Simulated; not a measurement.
# Er3Se: what a guessed cell relaxes into, part 3 of 3

Where does this trial cell of Er3Se go when cell and atoms are let free?

DFT PBE, scalar-relativistic, plane waves, PAW; 4f electrons in the core of a trivalent norm-conserving potential.

**4. Full relaxation**

The end of the coarse run is made exact in the group found at a tolerance of 0.06 Å and reduced to its primitive cell.

File input.yaml:

```yaml
crystal:
  lattice:
    - [3.5643650912, 0.0, 0.0]
    - [0.0, 3.5643650912, 0.0]
    - [0.0, 0.0, 8.326330517]
  atoms:
    - { symbol: Er, position: [0.5, 0.5, 0.7889656635] }
    - { symbol: Er, position: [0.0, 0.0, 0.5] }
    - { symbol: Er, position: [0.5, 0.5, 0.2110343365] }
    - { symbol: Se, position: [0.0, 0.0, 0.0] }
basis:
  ecutwfc: 770
kpoints:
  mp_grid: { grid: [14, 14, 6] }
hamiltonian:
  xc: pbe
  pseudopotentials:
    kind: paw
    paw: { Er: "pseudopotentials/pbe/nc/lanthanide_3plus/Er.nc.paw" }
scf:
  occupations: { method: gaussian, width: 0.1 }
output:
  forces: true
  stress: true
  eigenvalues: true
  write_density: true
  write_potential: true
  elf: true
  volumetric_format: npy
relax:
  adjacent_minimum: "off"
  f_tol: 0.01
  max_steps: 80
  cell: { stress_tol: 0.05 }
```

Command:

```sh
$ dft run input.yaml --threads 1 --pin off --max-ram 2560MiB --backend cpu --events-out ev --progress --plain --runs-dir out
```

Log:

```text
Warning: RAYON_NUM_THREADS=1 ignored (pool sized by the plan → 1); use --threads N
Er: read from a norm-conserving record beside PAW files; such a site has no one-centre terms, and under a hybrid no exact exchange with its core (scaled_semilocal), whatever hamiltonian.pseudopotentials.frozen_core_exchange says
[... 9 set-up lines as earlier in the session ...]
Crystal: 4 atoms, lattice volume = 105.784 Å³
Basis set: ecut = 770 eV, 5137 PW (Γ), exchange–correlation on 72×72×160 points (8 copies of the dense FFT grid, shifted against one another)
Bands: 30, of which v1, the nominal top of the filled ones, is band 25 counted from 1 (24 counted from 0)
[... 1 set-up line as earlier in the session ...]
Space group: P4/mmm (ITA 123), of the structure as read, at distance tolerance 4.7e-5 Å
k-points: 144 of 1176
[... 4 set-up lines as earlier in the session ...]
Initial density: superposition of atomic densities (chi_scale 0.1, normalization cell, long waves kept (reshape's long-wave potential 0.70 eV rms))
[... 2 set-up lines as earlier in the session ...]
SCF iter   1: F=—  HF=-9175.698555 eV  |F-HF|=—  |Δ(HF+E_count)|=         —  Δρ=1.42e-1  dr2=2.31e2  ethr=3.10e-3  ⟨swp⟩=6.3  Hψ=18514  notcnv=0
preconditioner: auto → Kerker (q_TF=auto, 2.400 Å⁻¹)  [metal: Δε(μ)=0.013 eV  Ē_g=4.344 eV  σ=0.100 eV  W_gap=0.07  n_scr=26 (ndim 8)  ℏωp=14.0 eV  f_vac=0.000  D(μ)=3.71/eV (n_scr^D=30)]
SCF iter   2: F=—  HF=-9160.271189 eV  |F-HF|=—  |Δ(HF+E_count)|=    1.54e1  Δρ=4.22e-2  dr2=2.05e1  ethr=3.10e-3  ⟨swp⟩=4.9  Hψ=12257  notcnv=0  defer=82
SCF iter   3: F=—  HF=-9158.063963 eV  |F-HF|=—  |Δ(HF+E_count)|=    2.21e0  Δρ=2.46e-2  dr2=6.57e0  ethr=3.10e-3  ⟨swp⟩=3.8  Hψ=10166  notcnv=0  defer=63
SCF iter   4: F=—  HF=-9157.196686 eV  |F-HF|=—  |Δ(HF+E_count)|=   8.67e-1  Δρ=1.13e-2  dr2=1.04e0  ethr=3.10e-3  ⟨swp⟩=3.9  Hψ=7785  notcnv=0  defer=66
SCF iter   5: F=—  HF=-9157.029196 eV  |F-HF|=—  |Δ(HF+E_count)|=   1.67e-1  Δρ=5.25e-3  dr2=5.51e-2  ethr=2.12e-3  ⟨swp⟩=4.2  Hψ=7522  notcnv=0  defer=49
SCF iter   6: F=—  HF=-9157.019553 eV  |F-HF|=—  |Δ(HF+E_count)|=   9.64e-3  Δρ=1.88e-3  dr2=2.28e-2  ethr=1.12e-4  ⟨swp⟩=3.0  Hψ=8892  notcnv=0  defer=47
SCF iter   7: F=—  HF=-9157.016448 eV  |F-HF|=—  |Δ(HF+E_count)|=   3.11e-3  Δρ=5.40e-4  dr2=6.93e-4  ethr=4.65e-5  ⟨swp⟩=1.8  Hψ=4634  notcnv=0  defer=46
SCF iter   8: F=—  HF=-9157.016397 eV  |F-HF|=—  |Δ(HF+E_count)|=   5.10e-5  Δρ=1.20e-4  dr2=4.17e-5  ethr=1.41e-6  ⟨swp⟩=2.7  Hψ=7156  notcnv=0  defer=46
SCF iter   9: F=—  HF=-9157.016349 eV  |F-HF|=—  |Δ(HF+E_count)|=   4.82e-5  Δρ=4.19e-5  dr2=6.15e-6  ethr=8.51e-8  ⟨swp⟩=2.0  Hψ=7035  notcnv=0  defer=46
SCF iter  10: F=—  HF=-9157.016348 eV  |F-HF|=—  |Δ(HF+E_count)|=   1.14e-6  Δρ=6.82e-6  dr2=1.65e-7  ethr=1.25e-8  ⟨swp⟩=2.1  Hψ=6268  notcnv=0  defer=46
SCF iter  11: F=-9157.016348 eV  HF=-9157.016348 eV  |F-HF|=9.00e-9  |Δ(HF+E_count)|=   2.03e-8  Δρ=1.83e-6  dr2=1.15e-8  ethr=2.04e-10  ⟨swp⟩=16.1  Hψ=38668  notcnv=0
SCF 1 converged in 11 iterations: F = -9157.016348 eV  dr2 = 1.15e-8
relax step   1: F+E_penalty+E_count = -9157.01634758 eV  Δ(F+E_penalty+E_count) = +0.000e0 eV  max|allowed force component| = 1.399e-2 eV/Å  Δτ_max = 0.0000 Å  P = -0.009 GPa  Ω = 105.784 Å³  (11 SCF iters, dr2 threshold 1.00e-7 eV, accepted)
Crystal: 4 atoms, lattice volume = 105.718 Å³
Basis set: ecut = 770 eV, 5121 PW (Γ), exchange–correlation on 72×72×160 points (8 copies of the dense FFT grid, shifted against one another)
[... 2 set-up lines as earlier in the session ...]
iter 1 solved again at ethr=1.84e-6 eV; its pass at ethr=3.10e-3 eV (dr2=9.04e-4 eV) is discarded
SCF iter   1: F=—  HF=-9157.016945 eV  |F-HF|=—  |Δ(HF+E_count)|=         —  Δρ=4.02e-4  dr2=9.21e-4  ethr=1.84e-6  ⟨swp⟩=2.3  Hψ=23847  notcnv=0
preconditioner: auto → Kerker (q_TF=auto, 2.400 Å⁻¹)  [metal: Δε(μ)=0.003 eV  Ē_g=3.943 eV  σ=0.100 eV  W_gap=0.02  n_scr=26 (ndim 8)  ℏωp=13.0 eV  f_vac=0.000  D(μ)=4.07/eV (n_scr^D=38)]
SCF iter   2: F=—  HF=-9157.016866 eV  |F-HF|=—  |Δ(HF+E_count)|=   7.94e-5  Δρ=2.18e-4  dr2=2.72e-4  ethr=1.84e-6  ⟨swp⟩=1.2  Hψ=4349  notcnv=0
SCF iter   3: F=—  HF=-9157.016829 eV  |F-HF|=—  |Δ(HF+E_count)|=   3.71e-5  Δρ=5.11e-5  dr2=1.44e-5  ethr=5.55e-7  ⟨swp⟩=1.7  Hψ=4455  notcnv=0
SCF iter   4: F=—  HF=-9157.016779 eV  |F-HF|=—  |Δ(HF+E_count)|=   4.92e-5  Δρ=2.18e-5  dr2=2.15e-6  ethr=2.93e-8  ⟨swp⟩=2.0  Hψ=7595  notcnv=0
SCF iter   5: F=—  HF=-9157.016778 eV  |F-HF|=—  |Δ(HF+E_count)|=   9.34e-7  Δρ=1.48e-5  dr2=2.84e-7  ethr=4.39e-9  ⟨swp⟩=2.0  Hψ=7501  notcnv=0
SCF iter   6: F=-9157.016778 eV  HF=-9157.016778 eV  |F-HF|=3.03e-8  |Δ(HF+E_count)|=   7.88e-9  Δρ=3.57e-6  dr2=3.19e-8  ethr=2.26e-10  ⟨swp⟩=11.9  Hψ=34038  notcnv=0
SCF 2 converged in 6 iterations: F = -9157.016778 eV  dr2 = 3.19e-8
  Residual-converged pass: ⟨swp⟩=1.0  Hψ=4896  notcnv=0  max |occ|·‖R‖ = 7.1e-9 eV (tolerance 1.0e-8 eV)  dr2=3.19e-8  dr2_onsite=9.72e-9  max |Δocc| = 8.0e-11
relax step   2: F+E_penalty+E_count = -9157.01677841 eV  Δ(F+E_penalty+E_count) = -4.308e-4 eV  max|allowed force component| = 2.124e-2 eV/Å  Δτ_max = 0.0036 Å  P = +0.055 GPa  Ω = 105.718 Å³  energy of the carried Pulay correction = +2.155e-6 eV  (6 SCF iters, dr2 threshold 1.11e-7 eV, accepted)
Crystal: 4 atoms, lattice volume = 105.779 Å³
Basis set: ecut = 770 eV, 5113 PW (Γ), exchange–correlation on 72×72×160 points (8 copies of the dense FFT grid, shifted against one another)
iter 1 solved again at ethr=3.70e-6 eV; its pass at ethr=3.10e-3 eV (dr2=1.81e-3 eV) is discarded
SCF iter   1: F=—  HF=-9157.017205 eV  |F-HF|=—  |Δ(HF+E_count)|=         —  Δρ=4.09e-4  dr2=1.80e-3  ethr=3.70e-6  ⟨swp⟩=2.1  Hψ=22749  notcnv=0
preconditioner: auto → Kerker (q_TF=auto, 2.400 Å⁻¹)  [metal: Δε(μ)=0.001 eV  Ē_g=3.947 eV  σ=0.100 eV  W_gap=0.01  n_scr=26 (ndim 8)  ℏωp=13.0 eV  f_vac=0.000  D(μ)=4.11/eV (n_scr^D=38)]
SCF iter   2: F=—  HF=-9157.017076 eV  |F-HF|=—  |Δ(HF+E_count)|=   1.29e-4  Δρ=2.03e-4  dr2=4.89e-4  ethr=3.67e-6  ⟨swp⟩=1.2  Hψ=4343  notcnv=0
SCF iter   3: F=—  HF=-9157.017021 eV  |F-HF|=—  |Δ(HF+E_count)|=   5.42e-5  Δρ=6.13e-5  dr2=2.73e-5  ethr=9.98e-7  ⟨swp⟩=1.5  Hψ=4411  notcnv=0
SCF iter   4: F=—  HF=-9157.016974 eV  |F-HF|=—  |Δ(HF+E_count)|=   4.72e-5  Δρ=3.20e-5  dr2=2.92e-6  ethr=5.57e-8  ⟨swp⟩=2.0  Hψ=7680  notcnv=0
SCF iter   5: F=—  HF=-9157.016973 eV  |F-HF|=—  |Δ(HF+E_count)|=   1.18e-6  Δρ=1.62e-5  dr2=5.62e-7  ethr=5.97e-9  ⟨swp⟩=2.0  Hψ=7507  notcnv=0
SCF iter   6: F=—  HF=-9157.016973 eV  |F-HF|=—  |Δ(HF+E_count)|=   3.99e-8  Δρ=3.50e-6  dr2=6.28e-8  ethr=1.15e-9  ⟨swp⟩=2.0  Hψ=6992  notcnv=0
SCF iter   7: F=-9157.016973 eV  HF=-9157.016973 eV  |F-HF|=3.38e-9  |Δ(HF+E_count)|=   6.18e-9  Δρ=9.97e-7  dr2=3.84e-9  ethr=7.27e-11  ⟨swp⟩=10.2  Hψ=29017  notcnv=0
SCF 3 converged in 7 iterations: F = -9157.016973 eV  dr2 = 3.84e-9
relax step   3: F+E_penalty+E_count = -9157.01697306 eV  Δ(F+E_penalty+E_count) = -1.947e-4 eV  max|allowed force component| = 6.461e-3 eV/Å  Δτ_max = 0.0034 Å  P = +0.055 GPa  Ω = 105.779 Å³  energy of the carried Pulay correction = +1.434e-7 eV  (7 SCF iters, dr2 threshold 3.56e-8 eV, accepted)
Crystal: 4 atoms, lattice volume = 105.945 Å³
iter 1 solved again at ethr=2.73e-6 eV; its pass at ethr=3.10e-3 eV (dr2=1.34e-3 eV) is discarded
SCF iter   1: F=—  HF=-9157.017198 eV  |F-HF|=—  |Δ(HF+E_count)|=         —  Δρ=3.36e-4  dr2=1.32e-3  ethr=2.73e-6  ⟨swp⟩=2.5  Hψ=22754  notcnv=0
preconditioner: auto → Kerker (q_TF=auto, 2.399 Å⁻¹)  [metal: Δε(μ)=0.011 eV  Ē_g=3.944 eV  σ=0.100 eV  W_gap=0.06  n_scr=26 (ndim 8)  ℏωp=13.0 eV  f_vac=0.000  D(μ)=4.12/eV (n_scr^D=38)]
SCF iter   2: F=—  HF=-9157.017108 eV  |F-HF|=—  |Δ(HF+E_count)|=   8.96e-5  Δρ=1.75e-4  dr2=4.15e-4  ethr=2.70e-6  ⟨swp⟩=1.1  Hψ=4331  notcnv=0
SCF iter   3: F=—  HF=-9157.017060 eV  |F-HF|=—  |Δ(HF+E_count)|=   4.83e-5  Δρ=5.59e-5  dr2=1.59e-5  ethr=8.47e-7  ⟨swp⟩=1.9  Hψ=4780  notcnv=0
SCF iter   4: F=—  HF=-9157.017059 eV  |F-HF|=—  |Δ(HF+E_count)|=   6.08e-7  Δρ=3.04e-5  dr2=1.81e-6  ethr=3.25e-8  ⟨swp⟩=2.1  Hψ=7423  notcnv=0
SCF iter   5: F=—  HF=-9157.017013 eV  |F-HF|=—  |Δ(HF+E_count)|=   4.57e-5  Δρ=9.59e-6  dr2=1.05e-7  ethr=3.69e-9  ⟨swp⟩=2.0  Hψ=7529  notcnv=0
SCF iter   6: F=-9157.017013 eV  HF=-9157.017013 eV  |F-HF|=8.42e-10  |Δ(HF+E_count)|=   5.58e-9  Δρ=1.90e-6  dr2=4.48e-9  ethr=2.91e-11  ⟨swp⟩=11.4  Hψ=31968  notcnv=0
SCF 4 converged in 6 iterations: F = -9157.017013 eV  dr2 = 4.48e-9
relax step   4: F+E_penalty+E_count = -9157.01701338 eV  Δ(F+E_penalty+E_count) = -4.031e-5 eV  max|allowed force component| = 6.927e-4 eV/Å  Δτ_max = 0.0017 Å  P = -0.014 GPa  Ω = 105.945 Å³  energy of the carried Pulay correction = -5.317e-6 eV  (6 SCF iters, dr2 threshold 1.43e-8 eV, accepted)
[... 1 set-up line as earlier in the session ...]
iter 1 solved again at ethr=3.77e-7 eV; its pass at ethr=3.10e-3 eV (dr2=1.85e-4 eV) is discarded
SCF iter   1: F=—  HF=-9157.017047 eV  |F-HF|=—  |Δ(HF+E_count)|=         —  Δρ=4.73e-5  dr2=3.27e-8  ethr=3.77e-7  ⟨swp⟩=3.6  Hψ=30323  notcnv=0
eigensolver tolerance schedule: the retry pair's looser diagonalisation over-reported the residual by 5648.46 of it (diagonalisation noise at 2.20 of the residual, at the tolerance the schedule requests for it); recorded, not acted on — ethr = c·dr2/N_el stays at c = 1.0e-1
preconditioner: auto → Kerker (q_TF=auto, 2.399 Å⁻¹)  [metal: Δε(μ)=0.008 eV  Ē_g=3.940 eV  σ=0.100 eV  W_gap=0.04  n_scr=26 (ndim 8)  ℏωp=13.0 eV  f_vac=0.000  D(μ)=4.11/eV (n_scr^D=38)]
SCF iter   2: F=—  HF=-9157.017018 eV  |F-HF|=—  |Δ(HF+E_count)|=   2.88e-5  Δρ=2.38e-5  dr2=1.08e-8  ethr=6.68e-11  ⟨swp⟩=3.5  Hψ=9080  notcnv=0
SCF iter   3: F=—  HF=-9157.017023 eV  |F-HF|=—  |Δ(HF+E_count)|=   4.73e-6  Δρ=2.83e-6  dr2=7.24e-10  ethr=2.19e-11  ⟨swp⟩=1.2  Hψ=4352  notcnv=0
SCF iter   4: F=—  HF=-9157.017023 eV  |F-HF|=—  |Δ(HF+E_count)|=   6.47e-8  Δρ=2.77e-7  dr2=1.32e-10  ethr=1.48e-12  ⟨swp⟩=2.3  Hψ=5964  notcnv=0
SCF iter   5: F=-9157.017023 eV  HF=-9157.017023 eV  |F-HF|=5.46e-11  |Δ(HF+E_count)|=  1.62e-10  Δρ=8.45e-8  dr2=3.71e-11  ethr=1.00e-12  ⟨swp⟩=8.6  Hψ=22609  notcnv=0
SCF 5 converged in 5 iterations: F = -9157.017023 eV  dr2 = 3.71e-11
relax step   5: F+E_penalty+E_count = -9157.01702299 eV  Δ(F+E_penalty+E_count) = -9.617e-6 eV  max|allowed force component| = 6.664e-4 eV/Å  Δτ_max = 0.0000 Å  P = -0.014 GPa  Ω = 105.945 Å³  stress off target by 1.64e-2 GPa  SCF on the basis re-selected at this cell (its energy is not comparable with the rows above)  (5 SCF iters)
basis re-selected at this cell: Δ(F+E_penalty+E_count) = -9.617e-6 eV, ΔP = +0.000 GPa vs the last step (what re-selecting the basis moved, of the pressure what is left beyond the Pulay correction that the steps carried, after the strain that the cell walked since its last selection, with what the two solves' SCF thresholds leave and, on support functions, any second-order correction that the steps lacked; it is no measure of the basis error at this ecutwfc). This SCF's stress stands 1.64e-2 GPa from its target on what of the cell is left free (relax.cell.stress_tol is 5.00e-2 GPa) and its largest allowed force component is 6.66e-4 eV/Å (relax.f_tol is 1.00e-2 eV/Å): within both
SCF converged after 5 iterations
Free energy (F): -9157.017023 eV
Harris-Foulkes:  -9157.017023 eV  (|F-HF|=5.46e-11)
Internal energy: -9156.996471 eV  (E = F + TS)
E sigma→0 (E₀):  -9157.006747 eV
Entropy (-TS):   -0.020552 eV (-5.138 meV/atom)
Fermi energy:    11.490469 eV
--- Per-component energies (eV) ---
  E_band       = -739.247902
  E_kinetic    = 1030.306834
  E_local      = -4512.347355  (includes V_loc(G=0)·N_el)
  E_nonlocal   = -613.344984
  E_hartree    = 1929.876757
  E_xc         = -1045.718201
  E_vxc        = -722.207825  (∫ρ·V_xc dr)
  E_paw        = -1911.551412  (= ΣΔE_a)
  E_vpaw       = 218.592212  (= ΣTr[D̂ρ^β])
  E_aug_tail   = -0.000015  (compensation charges beyond the density's cutoff)
  E_ewald      = -4034.218094
  E_smearing   = -0.020552  (= −TS)
  E_closure    = 0.000000  (closes the sum)
  Σ components = -9157.017023   (vs F -9157.017023, Δ=0.00e0)
--- Forces (eV/Å), atoms counted from 1 ---
  atom   1  Er     0.00000000     0.00000000     0.00066643
  atom   2  Er     0.00000000     0.00000000     0.00000000
  atom   3  Er     0.00000000     0.00000000    -0.00066643
  atom   4  Se     0.00000000     0.00000000     0.00000000
  max |Σ_I F_I| component: 1.08e-19 eV/Å
--- Stress (GPa, compression-positive) ---
       -0.016426       0.000000       0.000000
        0.000000      -0.016426       0.000000
        0.000000       0.000000      -0.009371
  P = ⅓ Tr σ = -0.0141 GPa (-0.141 kbar)
--- Band table (eV; the first three rows and the last of 144) ---
  k-point 0: bands = ["-39.7992", "-39.7914", "-39.1410", "-37.0221", "-37.0153", "-37.0153", "-36.9798", "-36.9775", "-13.7790", "-13.6495", "-13.5024", "-13.5024", "-13.4753", "-13.4753", "-12.9711", "-12.8211", "-12.8211", "-2.9166", "5.6533", "7.0345", "8.9181", "8.9181", "9.8546", "10.3937", "11.4724", "11.9780", "12.5491", "12.8419", "13.8248", "13.8248"]
  k-point 1: bands = ["-39.7990", "-39.7916", "-39.1410", "-37.0221", "-37.0153", "-37.0153", "-36.9798", "-36.9775", "-13.7909", "-13.6341", "-13.5008", "-13.5008", "-13.4770", "-13.4770", "-12.9749", "-12.8210", "-12.8210", "-2.9150", "5.5398", "7.2629", "8.9178", "8.9178", "9.7927", "10.4382", "11.3306", "11.7540", "12.6834", "12.7835", "13.8538", "13.8538"]
  k-point 2: bands = ["-39.7987", "-39.7919", "-39.1410", "-37.0221", "-37.0153", "-37.0153", "-36.9798", "-36.9775", "-13.8095", "-13.6081", "-13.4966", "-13.4966", "-13.4813", "-13.4813", "-12.9826", "-12.8209", "-12.8209", "-2.9119", "5.3663", "7.7354", "8.9173", "8.9173", "9.5447", "10.5689", "11.0538", "11.5810", "12.4541", "12.9076", "13.9214", "13.9214"]
  k-point 143: bands = ["-39.7743", "-39.7675", "-39.1178", "-37.0213", "-37.0156", "-37.0156", "-36.9803", "-36.9752", "-13.7490", "-13.7490", "-13.7463", "-13.7463", "-13.6836", "-13.5372", "-13.0535", "-13.0535", "-12.9723", "-1.8527", "6.0461", "6.0461", "6.8792", "10.1912", "11.1404", "11.1664", "11.1664", "11.6502", "12.1743", "12.1743", "12.8302", "14.5011"]
--- Relaxed structure (4 steps of the walk, 4 accepted, 1 SCFs on fresh bases) ---
  F+E_penalty+E_count = -9157.01702299 eV   max|allowed force component| = 6.664e-4 eV/Å   (the final SCF, on the basis selected at the relaxed cell)
  cell:  # Å, volume = 105.9450 Å³
    - [3.5549159239927177, 1.627266168811848e-34, 0.0]
    - [1.627266168811848e-34, 3.5549159239927177, 0.0]
    - [0.0, 0.0, 8.383434381833437]
  atoms:
    - { symbol: Er, position: [0.5, 0.5, 0.7891404784092275] }
    - { symbol: Er, position: [-4.748985645054154e-37, 6.836599923512226e-86, 0.49999999999999994] }
    - { symbol: Er, position: [0.5, 0.5, 0.21085952159077254] }
    - { symbol: Se, position: [1.63576172218532e-36, -2.110660286690735e-37, 0.0] }
```

Wall time 7.1 min (1 thread of Arm Neoverse V1, shared host); peak memory 1 GiB.

The steps of the relaxation:

```csv
step,E - E(step 1) (eV/cell),largest force component (eV/Å),pressure (GPa),volume (Å³)
1,0.0000,0.0140,-0.01,105.78
2,-0.0004,0.0212,0.05,105.72
3,-0.0006,0.0065,0.06,105.78
4,-0.0007,0.0007,-0.01,105.95
5,-0.0007,0.0007,-0.01,105.95
```

Step 1 is the start. Step 5 repeats the geometry before it on a plane-wave basis chosen anew for that cell, so its energy need not be comparable with the rows above.

|  | before | after | change |
| --- | --- | --- | --- |
| a (Å) | 3.564 | 3.555 | -0.3 % |
| b (Å) | 3.564 | 3.555 | -0.3 % |
| c (Å) | 8.326 | 8.383 | +0.7 % |
| volume (Å³/atom) | 26.45 | 26.49 | +0.2 % |
| shortest distance (Å) | 3.072 | 3.073 | 0.0 % |
| space group (0.01 Å) | P4/mmm | P4/mmm | same |

The run keeps the 16 symmetry operations of the start, so it could not have lowered the symmetry.

Density in a lattice plane of the grid's cell (edges 3.55 and 8.38 Å, at 0.000 of the third edge), which holds Er and Se.

Ten even steps from '0' (0.08 e/Å³) to '9' (45.31 e/Å³):
```
2000000000
0000000000
0000000000
0000000000
0000000000
0000000000
0000000000
0000000000
0000000000
0000000000
0000000000
0000000000
0000000000
0000000000
0000000000
0000000000
0000000000
0000000000
2000000000
9300000003
```
Columns run along the first of these edges and rows up along the second, over one cell in 10 and 20 even steps from the bottom left corner. Atoms in the plane (fractional): Er at (1.00, 0.50), Se at (0.00, 0.00).

ELF in the same plane.

Ten even steps from ' ' (0.01) to '@' (0.83):
```
++##@@%%==..==%%@@##
%%@@%%**::..::**%%@@
####++--::..::--++##
------::------::----
::----==++**++==----
..::==**%%%%%%**==::
....::==%%@@%%==::..
%%##--::++##++::--##
##@@%%::::==::::%%@@
  **@@==..::..==@@**
##@@%%::::==::::%%@@
%%##--::++##++::--##
....::==%%@@%%==::..
..::==**%%%%%%**==::
::----==++**++==----
------::------::----
####++--::..::--++##
%%@@%%**::..::**%%@@
++##@@%%==..==%%@@##
..==%%%%==..==%%%%==
```
Columns run along the first of these edges and rows up along the second, over one cell in 10 and 20 even steps from the bottom left corner. Atoms in the plane (fractional): Er at (1.00, 0.50), Se at (0.00, 0.00).

Both are smooth fields of the valence electrons: close to the nuclei they are not physical.

Maxima of ELF outside the ion cores: 0.81 in the shell around Se, 0.8 Å from Se; 0.80 between the atoms, 2.1 Å from Er.

**5. A further run, with the input changed**

File input.yaml:

```yaml
crystal:
  lattice:
    - [3.554915924, 0.0, 0.0]
    - [0.0, 3.554915924, 0.0]
    - [0.0, 0.0, 8.3834343818]
  atoms:
    - { symbol: Er, position: [0.5, 0.5, 0.7891404784] }
    - { symbol: Er, position: [0.0, 0.0, 0.5] }
    - { symbol: Er, position: [0.5, 0.5, 0.2108595216] }
    - { symbol: Se, position: [0.0, 0.0, 0.0] }
basis:
  ecutwfc: 770
  ecutrho_ratio: 2
kpoints:
  mp_grid: { grid: [14, 14, 6] }
hamiltonian:
  xc: pbe
  pseudopotentials:
    kind: paw
    paw: { Er: "pseudopotentials/pbe/nc/lanthanide_3plus/Er.nc.paw" }
scf:
  occupations: { method: gaussian, width: 0.1 }
  max_iter: 50
output:
  forces: true
  eigenvalues: true
  stress: true
```

Command:

```sh
$ dft run input.yaml --threads 1 --pin off --max-ram 2560MiB --backend cpu --events-out ev --progress --plain --runs-dir out
```

Log (excerpt; [...] marks lines left out):

```text
Warning: basis.ecutrho_ratio = 2 (ecutrho = 1540 eV) is below the records' recommended 3047.67526 eV
settings of this run that can trade accuracy for cost: basis.ecutrho_ratio < 4. Do not mix this run's numbers with those of runs without the same settings; the input reference describes each key
Warning: RAYON_NUM_THREADS=1 ignored (pool sized by the plan → 1); use --threads N
[...]
  atom   3  Er     0.00000000     0.00000000    -0.00064889
  atom   4  Se    -0.00000000     0.00000000     0.00000000
[...]
--- Stress (GPa, compression-positive) ---
       -0.016929       0.000000       0.000000
        0.000000      -0.016929       0.000000
        0.000000       0.000000      -0.009819
  P = ⅓ Tr σ = -0.0146 GPa (-0.146 kbar)
--- Band table (eV; the first three rows and the last of 144) ---
[...]
settings of this run that can trade accuracy for cost: basis.ecutrho_ratio < 4. Do not mix this run's numbers with those of runs without the same settings; the input reference describes each key
```

Run time: 2.6 min. Hardware: 1 thread of Arm Neoverse V1, shared host; peak memory 1 GiB.

**6. Checking the result**

The run converged and reported no error, with warnings (cutoff below recommended, mixed paw set). Its log warns: «basis.ecutrho_ratio = 2 (ecutrho = 1540 eV) is below the records' recommended 3047.67526 eV»

The suspect setting: basis.ecutrho_ratio is 2. The risk: density grid too coarse. No harm here: the energy lies within 1 meV an atom of the sound run's.

To undo it: delete basis.ecutrho_ratio (the default then holds).

| run | ending | energy change | pressure (GPa) | gap (eV) | force (eV/Å) | cycles | time |
| --- | --- | --- | --- | --- | --- | --- | --- |
| step 4 | converged | 0 | 0.0 | 0.00 | 0.00 | - | 7.1 min |
| altered | converged | 0.0 meV/atom | 0.0 | 0.00 | 0.00 | 11 | 2.6 min |

Changing the numerical grids leaves the energy as it was (0.0 meV/atom).

**7. What came out**

What follows sums up all 3 parts. Changes of volume or cell count from the first structure of part 1.

| quantity | value |
| --- | --- |
| symmetry at the end (tolerance 0.05 Å) | space group P4/mmm (No. 123) |
| conventional cell | a = 3.555 Å, b = 3.555 Å, c = 8.383 Å, α = 90.00°, β = 90.00°, γ = 90.00° |
| volume | 26.49 Å³/atom |
| energy over the elements | -0.68 eV/atom |
| gap on the mesh | none (metal) |

What this shows: The space group P4/mmm (No. 123) is kept, and the volume per atom shrinks by 16.9 % from the first guess. A negative formation energy is needed for stability but isn't enough; other structures and compounds were not set against it here. No finished test with a distortion of lower symmetry is shown, so the end may be a saddle point. Spin-orbit coupling is left out for Er. Spin polarisation is off in the runs that give these values; a magnetic solution could lie lower. The lanthanide's 4f electrons sit in the core of its potential, so it is trivalent by construction and shows no f bands or moments.

